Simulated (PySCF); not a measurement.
**MeSi(SMe)3: NMR shifts at several levels of theory**

Aim: compute the NMR shifts of MeSi(SMe)3 (`CS[Si](C)(SC)SC`) at several levels, and see how far they spread and what each costs.

Programs: PySCF 2.14.0, with density-fitted response routines of our own. Each step states its level of theory. These are calculated values for one molecule in the gas phase, unless marked as measured. Atoms are numbered from 0 throughout.

**The experiment to reproduce.**

From U. Herzog, Habilitationsschrift, TU Bergakademie Freiberg, 2002/2003, for a solution: 29Si shift of Si2 against TMS 34 ppm.

The results are compared with them further down.

### 1 The starting structure

20 atoms, charge 0, multiplicity 1; geometry from: GFN2-xTB.

Bonds of the start (Å): C0–S1 1.82, S1–Si2 2.16, Si2–C3 1.90, Si2–S4 2.17, S4–C5 1.82, Si2–S6 2.15, S6–C7 1.82, C0–H8 1.08, C0–H9 1.09, C0–H10 1.09, C3–H11 1.09, C3–H12 1.09, C3–H13 1.09, C5–H14 1.09, C5–H15 1.08, C5–H16 1.09, C7–H17 1.09, C7–H18 1.08, C7–H19 1.08.

### 2 Geometry optimisation at PBE0-D3(BJ)/def2-SVP

What the job is given:

```
{"job": {"xc": "PBE0", "basis": "def2-SVP", "d3": "d3bj", "grid": 1, "kind": "geom"}, "charge": 0, "multiplicity": 1}
C     -2.512554    -1.569116     0.395745
S     -1.875893    -0.678112    -1.059195
Si     0.121191    -0.211010    -0.390526
C      1.094054     0.383095    -1.911582
S      0.039888     1.334297     1.132150
C     -1.009889     2.545294     0.273994
S      0.995272    -1.956962     0.519133
C      2.490779    -1.210509     1.230811
H     -3.536956    -1.841266     0.165801
H     -1.911118    -2.457168     0.560826
H     -2.482208    -0.917586     1.263691
H      1.368883    -0.454139    -2.546074
H      2.003861     0.899128    -1.617239
H      0.496199     1.065793    -2.507559
H     -1.879478     2.044513    -0.140767
H     -1.311999     3.275309     1.017261
H     -0.435785     3.027011    -0.510772
H      3.153599    -0.895231     0.431642
H      2.210338    -0.369704     1.856372
H      2.966377    -1.981580     1.827182
```

Standard output:

```text
step   0  E = -1642.52460228  max force = 0.012514
step   1  E = -1642.52904491  max force = 0.001196
step   2  E = -1642.52938414  max force = 0.000809
step   3  E = -1642.52966096  max force = 0.000813
step   4  E = -1642.52971764  max force = 0.000468
step   5  E = -1642.52976160  max force = 0.000322
step   6  E = -1642.52978323  max force = 0.000551
step   7  E = -1642.52979964  max force = 0.000604
step   8  E = -1642.52980774  max force = 0.000569
step   9  E = -1642.52982466  max force = 0.000290
step  10  E = -1642.52984350  max force = 0.000305
step  11  E = -1642.52986031  max force = 0.000334
step  12  E = -1642.52987058  max force = 0.000259
optimisation converged
```

Run time: 6.4 min. Hardware: 1 thread, shared host.

Along the way:

```tsv
step	energy from step 0 (eV)	largest force component (eV/Å)
0	0.0000	0.6435
1	-0.1209	0.0615
2	-0.1301	0.0416
3	-0.1377	0.0418
4	-0.1392	0.0241
5	-0.1404	0.0166
6	-0.1410	0.0283
7	-0.1414	0.0311
8	-0.1416	0.0293
9	-0.1421	0.0149
10	-0.1426	0.0157
11	-0.1431	0.0172
12	-0.1434	0.0133
```

Distances of close pairs at the start and the end, largest changes first:

```tsv
bond	before (Å)	after (Å)	change (Å)
Si2–C3	1.901	1.868	-0.033
S1–Si2	2.157	2.135	-0.023
Si2–S4	2.171	2.150	-0.021
Si2–S6	2.154	2.138	-0.016
C3–H13	1.086	1.101	+0.015
C3–H11	1.086	1.100	+0.015
C5–H14	1.086	1.100	+0.014
C3–H12	1.087	1.101	+0.014
```

The end geometry stands in the next job.

```tsv
at the end point	value
point group (found at 0.08 Å tolerance)	C1
rotational constants (GHz, main isotopes)	1.045, 0.879, 0.678
dipole moment (D)	1.84
```

### 3 NMR shieldings: PBE0/def2-SVP

What the job is given:

```
{"job": {"kind": "nmr", "xc": "PBE0", "basis": "def2-SVP", "pop": true}, "charge": 0, "multiplicity": 1}
C     -2.546444    -1.546618     0.461725
S     -1.812462    -0.980491    -1.107686
Si     0.090343    -0.299494    -0.420248
C      0.961000     0.440717    -1.897890
S     -0.136982     1.117612     1.180692
C     -0.939541     2.477007     0.269151
S      1.112685    -1.973193     0.430134
C      2.588794    -1.175222     1.146845
H     -3.621538    -1.677575     0.282227
H     -2.106283    -2.502686     0.774158
H     -2.390875    -0.792717     1.246420
H      1.061138    -0.317318    -2.689206
H      1.965411     0.786421    -1.610154
H      0.400421     1.297941    -2.300720
H     -1.752192     2.088235    -0.361854
H     -1.364656     3.158730     1.017547
H     -0.216750     3.029840    -0.346782
H      3.257465    -0.794263     0.362398
H      2.312365    -0.358981     1.827536
H      3.117686    -1.952644     1.714328
```

Method: GIAO PBE0/def2-SVP NMR shielding, non-relativistic, gas phase.

Standard output:

```text
coarse grid: 18280 points
cycle   1  E = -1642.2969022004  dE =  4.249e-01  |g| = 3.880e-01  |ddm| = 4.457e+00
cycle   2  E = -1642.3015083214  dE = -4.606e-03  |g| = 3.784e-01  |ddm| = 1.040e+00
cycle   3  E = -1642.3406898708  dE = -3.918e-02  |g| = 5.683e-02  |ddm| = 5.208e-01
cycle   4  E = -1642.3416025534  dE = -9.127e-04  |g| = 1.960e-02  |ddm| = 1.088e-01
cycle   5  E = -1642.3417139943  dE = -1.114e-04  |g| = 6.186e-03  |ddm| = 3.355e-02
cycle   6  E = -1642.3417244993  dE = -1.051e-05  |g| = 1.132e-03  |ddm| = 7.999e-03
cycle   7  E = -1642.3417248399  dE = -3.406e-07  |g| = 2.617e-04  |ddm| = 1.842e-03
final grid: 156464 points
cycle   8  E = -1642.5062347346  dE = -2.464e-05  |g| = 1.077e-02  |ddm| = 3.816e-02
cycle   9  E = -1642.5062163362  dE =  1.840e-05  |g| = 1.348e-02  |ddm| = 2.514e-02
cycle  10  E = -1642.5062656549  dE = -4.932e-05  |g| = 5.744e-04  |ddm| = 1.434e-02
cycle  11  E = -1642.5062657527  dE = -9.779e-08  |g| = 1.333e-04  |ddm| = 9.646e-04
cycle  12  E = -1642.5062657571  dE = -4.407e-09  |g| = 5.463e-05  |ddm| = 2.186e-04
cycle  13  E = -1642.5062657580  dE = -8.085e-10  |g| = 1.065e-05  |ddm| = 6.890e-05
converged SCF energy = -1642.5062657580

GIAO shielding tensors (ppm)
atom      isotropic    diamagn.    paramagn.     s11        s22        s33       span
  0 C      180.791     246.153     -65.362    170.567    172.480    199.327     28.760
  1 S      726.763    1058.058    -331.295    648.898    667.651    863.738    214.840
  2 Si     352.530     884.241    -531.711    311.168    354.171    392.251     81.083
  3 C      191.879     249.930     -58.051    183.040    191.429    201.169     18.129
  4 S      733.145    1059.607    -326.462    642.834    681.812    874.788    231.955
  5 C      182.024     246.923     -64.899    170.952    174.898    200.223     29.271
  6 S      713.985    1058.254    -344.269    626.357    697.101    818.497    192.140
  7 C      181.074     246.073     -64.999    169.007    175.351    198.863     29.856
  8 H       29.770      28.442       1.327     23.701     26.331     39.276     15.575
  9 H       29.431      29.932      -0.500     23.215     27.989     37.089     13.874
 10 H       29.089      31.066      -1.977     22.650     30.237     34.381     11.731
 11 H       31.001      29.764       1.237     26.597     28.234     38.172     11.575
 12 H       30.838      31.233      -0.396     26.545     28.702     37.266     10.721
 13 H       30.789      31.295      -0.506     25.872     29.803     36.691     10.819
 14 H       29.356      30.965      -1.609     23.042     29.693     35.332     12.290
 15 H       29.744      29.004       0.740     23.736     26.367     39.129     15.393
 16 H       29.804      30.547      -0.742     23.903     27.644     37.866     13.963
 17 H       29.588      29.996      -0.408     23.949     27.636     37.178     13.230
 18 H       29.401      31.122      -1.720     22.197     30.557     35.451     13.254
 19 H       29.716      28.367       1.350     23.659     26.423     39.066     15.407
```

Run time: 42 s. Hardware: 1 thread, shared host.

The references, computed at this level on geometries of the same kind, shield at (ppm): 1H TMS 31.34, 13C TMS 193.7, 29Si TMS 407.2, 33S CS2 568. Their shielding less the atom's gives the shift. The references are single molecules in the gas phase. Atoms listed in one row are averaged.

```tsv
atoms	environment	σ (ppm)	δ (ppm)	measured
C0, C5, C7	methyl carbon bonded to S	181.3	12.4	–
C3	methyl carbon bonded to Si	191.9	1.8	–
H8, H9, H10, H14, H15 and 4 more	hydrogen on a methyl carbon bonded to S	29.54	1.80	–
H11, H12, H13	hydrogen on a methyl carbon bonded to Si	30.88	0.47	–
S1, S4, S6	sulfur bonded to C, Si	725	-157	–
Si2	silicon bonded to C, 3 S	352.5	54.6	34.0
```

Sources of the measured values: solution; U. Herzog, Habilitationsschrift, TU Bergakademie Freiberg, 2002/2003, against TMS.

Charges from the same density, by scheme (e):

```tsv
atoms	Mulliken	IAO	Hirshfeld	ESP fit
C0, C5, C7	-0.18	-0.48	-0.11	-0.22
S1, S4, S6	-0.27	-0.18	-0.08	-0.23
Si2	0.53	0.80	0.28	0.49
C3	-0.30	-0.71	-0.21	-0.76
```

Mayer bond orders: C0–S1 0.99, S1–Si2 1.08, Si2–C3 1.02, Si2–S4 1.03, S4–C5 0.99, Si2–S6 1.07, S6–C7 0.99.

### 4 Shielding tensors: PBE0/cc-pVDZ

Same as in step 3 but for these lines:

```diff
@@ -1,2 +1,2 @@
-{"job": {"kind": "nmr", "xc": "PBE0", "basis": "def2-SVP", "pop": true}, "charge": 0, "multiplicity": 1}
+{"job": {"kind": "nmr", "xc": "PBE0", "basis": "cc-pVDZ", "pop": true}, "charge": 0, "multiplicity": 1}
 C     -2.546444    -1.546618     0.461725
```

Method: GIAO PBE0/cc-pVDZ NMR shielding, non-relativistic, gas phase.

Standard output:

```text
coarse grid: 18280 points
cycle   1  E = -1643.0230391767  dE =  5.446e-01  |g| = 3.998e-01  |ddm| = 7.644e+00
cycle   2  E = -1643.0283923224  dE = -5.353e-03  |g| = 3.885e-01  |ddm| = 1.898e+00
cycle   3  E = -1643.0699278421  dE = -4.154e-02  |g| = 5.779e-02  |ddm| = 9.084e-01
cycle   4  E = -1643.0708900552  dE = -9.622e-04  |g| = 1.947e-02  |ddm| = 1.566e-01
cycle   5  E = -1643.0710026400  dE = -1.126e-04  |g| = 6.120e-03  |ddm| = 4.967e-02
cycle   6  E = -1643.0710129694  dE = -1.033e-05  |g| = 1.202e-03  |ddm| = 1.379e-02
cycle   7  E = -1643.0710133663  dE = -3.969e-07  |g| = 2.672e-04  |ddm| = 2.734e-03
final grid: 156464 points
cycle   8  E = -1643.0941786957  dE = -1.646e-05  |g| = 1.142e-02  |ddm| = 7.235e-02
cycle   9  E = -1643.0941567535  dE =  2.194e-05  |g| = 1.447e-02  |ddm| = 4.582e-02
cycle  10  E = -1643.0942136880  dE = -5.693e-05  |g| = 5.944e-04  |ddm| = 2.584e-02
cycle  11  E = -1643.0942137985  dE = -1.105e-07  |g| = 1.410e-04  |ddm| = 1.216e-03
cycle  12  E = -1643.0942138036  dE = -5.130e-09  |g| = 5.350e-05  |ddm| = 3.284e-04
cycle  13  E = -1643.0942138044  dE = -7.776e-10  |g| = 1.240e-05  |ddm| = 1.056e-04
converged SCF energy = -1643.0942138044

GIAO shielding tensors (ppm)
atom      isotropic    diamagn.    paramagn.     s11        s22        s33       span
  0 C      182.720     247.304     -64.584    172.520    174.338    201.303     28.783
  1 S      711.934    1060.169    -348.234    628.450    654.879    852.474    224.024
  2 Si     363.666     886.830    -523.163    324.211    365.569    401.219     77.008
  3 C      194.474     247.344     -52.870    185.584    194.236    203.602     18.019
  4 S      717.325    1061.476    -344.152    620.487    668.386    863.101    242.614
  5 C      183.713     247.623     -63.910    172.069    176.799    202.271     30.202
  6 S      698.758    1060.337    -361.580    604.365    683.071    808.837    204.471
  7 C      182.760     247.216     -64.457    170.538    176.873    200.867     30.329
  8 H       29.608      28.479       1.130     23.679     26.285     38.861     15.181
  9 H       29.279      30.270      -0.990     23.214     27.806     36.819     13.606
 10 H       28.860      31.440      -2.580     22.538     30.007     34.036     11.499
 11 H       30.886      29.390       1.496     26.625     28.176     37.857     11.232
 12 H       30.705      30.831      -0.126     26.493     28.639     36.983     10.490
 13 H       30.649      30.926      -0.278     25.850     29.662     36.434     10.584
 14 H       29.075      31.283      -2.208     22.851     29.472     34.902     12.050
 15 H       29.574      29.036       0.537     23.727     26.264     38.730     15.003
 16 H       29.620      30.804      -1.184     23.832     27.389     37.639     13.807
 17 H       29.398      30.341      -0.943     23.866     27.429     36.899     13.033
 18 H       29.256      31.514      -2.258     22.206     30.338     35.224     13.018
 19 H       29.574      28.372       1.202     23.673     26.384     38.665     14.992
```

Wall time 50 s (1 thread, shared host).

This run: δ C0 13.7, C3 2.3, S1 -160, Si2 54.9, H8 1.93, H11 0.54 ppm (means over like atoms).

### 5 Nuclear shieldings: PBE0/aug-cc-pVDZ

Same as in step 4 but for these lines:

```diff
@@ -1,2 +1,2 @@
-{"job": {"kind": "nmr", "xc": "PBE0", "basis": "cc-pVDZ", "pop": true}, "charge": 0, "multiplicity": 1}
+{"job": {"kind": "nmr", "xc": "PBE0", "basis": "aug-cc-pVDZ", "pop": true}, "charge": 0, "multiplicity": 1}
 C     -2.546444    -1.546618     0.461725
```

With the program's defaults for keys left out, this is: GIAO PBE0/aug-cc-pVDZ NMR shielding, non-relativistic, gas phase.

Standard output:

```text
coarse grid: 18280 points
cycle   1  E = -1643.0422166280  dE =  5.294e-01  |g| = 4.059e-01  |ddm| = 9.318e+00
cycle   2  E = -1643.0477090225  dE = -5.492e-03  |g| = 3.955e-01  |ddm| = 2.024e+00
cycle   3  E = -1643.0902869490  dE = -4.258e-02  |g| = 5.382e-02  |ddm| = 9.684e-01
cycle   4  E = -1643.0910621311  dE = -7.752e-04  |g| = 2.272e-02  |ddm| = 1.611e-01
cycle   5  E = -1643.0912231792  dE = -1.610e-04  |g| = 6.001e-03  |ddm| = 6.025e-02
cycle   6  E = -1643.0912331265  dE = -9.947e-06  |g| = 1.394e-03  |ddm| = 1.497e-02
final grid: 156464 points
cycle   7  E = -1643.1144637420  dE = -2.456e-05  |g| = 1.242e-02  |ddm| = 1.788e-01
cycle   8  E = -1643.1144356240  dE =  2.812e-05  |g| = 1.594e-02  |ddm| = 5.714e-02
cycle   9  E = -1643.1145052992  dE = -6.968e-05  |g| = 7.840e-04  |ddm| = 3.130e-02
cycle  10  E = -1643.1145054890  dE = -1.897e-07  |g| = 1.959e-04  |ddm| = 2.000e-03
cycle  11  E = -1643.1145054992  dE = -1.028e-08  |g| = 7.375e-05  |ddm| = 5.646e-04
cycle  12  E = -1643.1145055008  dE = -1.541e-09  |g| = 1.920e-05  |ddm| = 1.956e-04
cycle  13  E = -1643.1145055009  dE = -1.028e-10  |g| = 5.348e-06  |ddm| = 5.340e-05
converged SCF energy = -1643.1145055009

GIAO shielding tensors (ppm)
atom      isotropic    diamagn.    paramagn.     s11        s22        s33       span
  0 C      180.156     201.588     -21.432    169.419    170.982    200.066     30.647
  1 S      706.898    1043.622    -336.724    629.961    642.033    848.700    218.739
  2 Si     365.637     863.611    -497.973    327.361    368.300    401.250     73.888
  3 C      193.888     173.259      20.629    184.615    193.250    203.799     19.184
  4 S      713.408    1043.447    -330.039    618.573    666.481    855.171    236.598
  5 C      181.215     200.264     -19.050    168.518    173.724    201.402     32.884
  6 S      688.381    1044.698    -356.317    603.502    673.234    788.407    184.905
  7 C      180.228     202.098     -21.870    166.897    174.157    199.631     32.734
  8 H       29.561      32.038      -2.477     23.810     26.358     38.514     14.704
  9 H       29.250      27.125       2.125     23.278     27.660     36.812     13.534
 10 H       28.783      23.764       5.019     22.675     29.800     33.875     11.200
 11 H       30.888      24.530       6.358     26.606     28.243     37.815     11.209
 12 H       30.626      24.327       6.299     26.386     28.614     36.879     10.493
 13 H       30.597      21.879       8.718     25.873     29.626     36.293     10.419
 14 H       28.940      24.726       4.214     22.817     29.347     34.655     11.839
 15 H       29.464      31.244      -1.780     23.676     26.330     38.386     14.711
 16 H       29.495      26.472       3.023     23.821     27.146     37.518     13.698
 17 H       29.287      27.851       1.436     23.901     27.229     36.730     12.829
 18 H       29.127      25.224       3.903     22.184     30.129     35.068     12.885
 19 H       29.469      31.780      -2.311     23.722     26.431     38.253     14.531
```

Wall time 1.7 min (1 thread, shared host).

This run: δ C0 14.6, C3 1.2, S1 -145, Si2 51.1, H8 2.13, H11 0.69 ppm (means over like atoms).

### 6 NMR shieldings: PBE0/pcSseg-0

Same as in step 5 but for these lines:

```diff
@@ -1,2 +1,2 @@
-{"job": {"kind": "nmr", "xc": "PBE0", "basis": "aug-cc-pVDZ", "pop": true}, "charge": 0, "multiplicity": 1}
+{"job": {"kind": "nmr", "xc": "PBE0", "basis": "pcSseg-0", "pop": true}, "charge": 0, "multiplicity": 1}
 C     -2.546444    -1.546618     0.461725
```

Level: GIAO PBE0/pcSseg-0 NMR shielding, non-relativistic, gas phase.

Standard output:

```text
coarse grid: 18280 points
cycle   1  E = -1640.7932266802  dE =  4.039e-01  |g| = 3.909e-01  |ddm| = 4.536e+00
cycle   2  E = -1640.7928745085  dE =  3.522e-04  |g| = 4.138e-01  |ddm| = 1.736e+00
cycle   3  E = -1640.8454538910  dE = -5.258e-02  |g| = 2.250e-02  |ddm| = 8.606e-01
cycle   4  E = -1640.8455767426  dE = -1.229e-04  |g| = 1.323e-02  |ddm| = 7.431e-02
cycle   5  E = -1640.8456283917  dE = -5.165e-05  |g| = 2.531e-03  |ddm| = 2.795e-02
cycle   6  E = -1640.8456302411  dE = -1.849e-06  |g| = 7.841e-04  |ddm| = 6.184e-03
final grid: 156464 points
cycle   7  E = -1640.9674107643  dE = -2.022e-05  |g| = 8.607e-03  |ddm| = 3.693e-02
cycle   8  E = -1640.9673996421  dE =  1.112e-05  |g| = 1.069e-02  |ddm| = 2.674e-02
cycle   9  E = -1640.9674305423  dE = -3.090e-05  |g| = 3.270e-04  |ddm| = 1.534e-02
cycle  10  E = -1640.9674305685  dE = -2.622e-08  |g| = 1.216e-04  |ddm| = 6.743e-04
cycle  11  E = -1640.9674305723  dE = -3.776e-09  |g| = 3.725e-05  |ddm| = 2.040e-04
cycle  12  E = -1640.9674305726  dE = -3.606e-10  |g| = 7.679e-06  |ddm| = 5.451e-05
converged SCF energy = -1640.9674305726

GIAO shielding tensors (ppm)
atom      isotropic    diamagn.    paramagn.     s11        s22        s33       span
  0 C      177.475     254.522     -77.048    165.586    166.997    199.840     34.254
  1 S      736.662    1056.684    -320.021    653.081    686.960    869.946    216.864
  2 Si     269.179     878.100    -608.921    220.543    273.657    313.339     92.796
  3 C      191.560     261.547     -69.986    181.359    190.839    202.482     21.123
  4 S      751.058    1056.082    -305.024    652.026    703.803    897.344    245.319
  5 C      178.974     254.372     -75.399    166.467    170.183    200.272     33.805
  6 S      722.383    1056.745    -334.362    628.045    723.787    815.317    187.273
  7 C      177.647     253.812     -76.165    162.839    171.024    199.077     36.239
  8 H       31.064      30.505       0.559     24.856     27.333     41.004     16.148
  9 H       30.865      29.767       1.098     24.432     29.309     38.856     14.424
 10 H       30.725      28.702       2.023     23.708     32.238     36.228     12.521
 11 H       32.486      31.464       1.022     27.572     29.603     40.283     12.711
 12 H       32.478      31.664       0.814     27.663     30.373     39.399     11.737
 13 H       32.231      31.666       0.565     26.700     31.271     38.723     12.023
 14 H       31.004      29.391       1.613     24.343     31.513     37.157     12.814
 15 H       31.003      30.088       0.914     24.779     27.326     40.903     16.124
 16 H       31.323      29.970       1.353     25.340     29.040     39.589     14.249
 17 H       31.120      29.850       1.269     25.356     29.120     38.883     13.527
 18 H       30.875      28.976       1.899     23.367     32.182     37.077     13.710
 19 H       30.939      30.362       0.577     24.612     27.399     40.807     16.195
```

It took 19 s on 1 thread, shared host.

This run: δ C0 15.5, C3 2.0, S1 -221, Si2 79.3, H8 1.84, H11 0.43 ppm (means over like atoms).

### 7 Run by run: NMR shifts

Shifts (ppm), means over like atoms, with basis size and wall time:

```tsv
run	C0	C3	H8	H11	S1	Si2	functions	time
PBE0/def2-SVP	12.4	1.8	1.80	0.47	-157	54.6	188	42 s
PBE0/cc-pVDZ	13.7	2.3	1.93	0.54	-160	54.9	188	50 s
PBE0/aug-cc-pVDZ	14.6	1.2	2.13	0.69	-145	51.1	308	1.7 min
PBE0/pcSseg-0	15.5	2.0	1.84	0.43	-221	79.3	112	19 s
measured	–	–	–	–	–	34.0	–	–
```

Measured: solution; U. Herzog, Habilitationsschrift, TU Bergakademie Freiberg, 2002/2003.

### 8 Summary of results

```
                                                               quantity                 value
                                                            point group                    C1
                                   rotational constants (main isotopes)  1.04, 0.88, 0.68 GHz
13C shifts against TMS (PBE0/def2-SVP, means over atoms taken as alike)         12.4, 1.8 ppm
 1H shifts against TMS (PBE0/def2-SVP, means over atoms taken as alike)        1.80, 0.47 ppm
33S shifts against CS2 (PBE0/def2-SVP, means over atoms taken as alike)              -157 ppm
                                29Si shifts against TMS (PBE0/def2-SVP)              54.6 ppm
                               measured, and computed on the same scale  Si2 δ 34.0, 54.6 ppm
                                               range of the shift of S1      -221 to -145 ppm
```

What this shows: Single values in the summary come from the first run of each kind that ended normally (PBE0/def2-SVP), which need not be the best level. The optimisation took 12 steps and gained 0.143 eV; among the close pairs (by a distance rule), Si2–C3 changed most, from 1.901 to 1.868 Å. At PBE0/def2-SVP: Shielding is most anisotropic at S1, S4, S6 (span 213 ppm, paramagnetic term -334 ppm). The one measured 29Si shift is missed by +20.6 ppm (computed less measured, unscaled). Vibration, temperature and solvent are missing from the calculation, and it holds one conformer, so part of the miss against the measured shifts is not the functional's. Across the 4 runs the shift of S1 (with its like atoms) moves most, between -221 (PBE0/pcSseg-0) and -145 ppm (PBE0/aug-cc-pVDZ). Part of that comes from the computed reference. For the one measured 29Si shift, PBE0/aug-cc-pVDZ misses least (17.1 ppm, 1.7 min) and PBE0/pcSseg-0 most (45.3 ppm, 19 s). One molecule ranks no method: errors cancel, and vibration and temperature are missing from all runs.
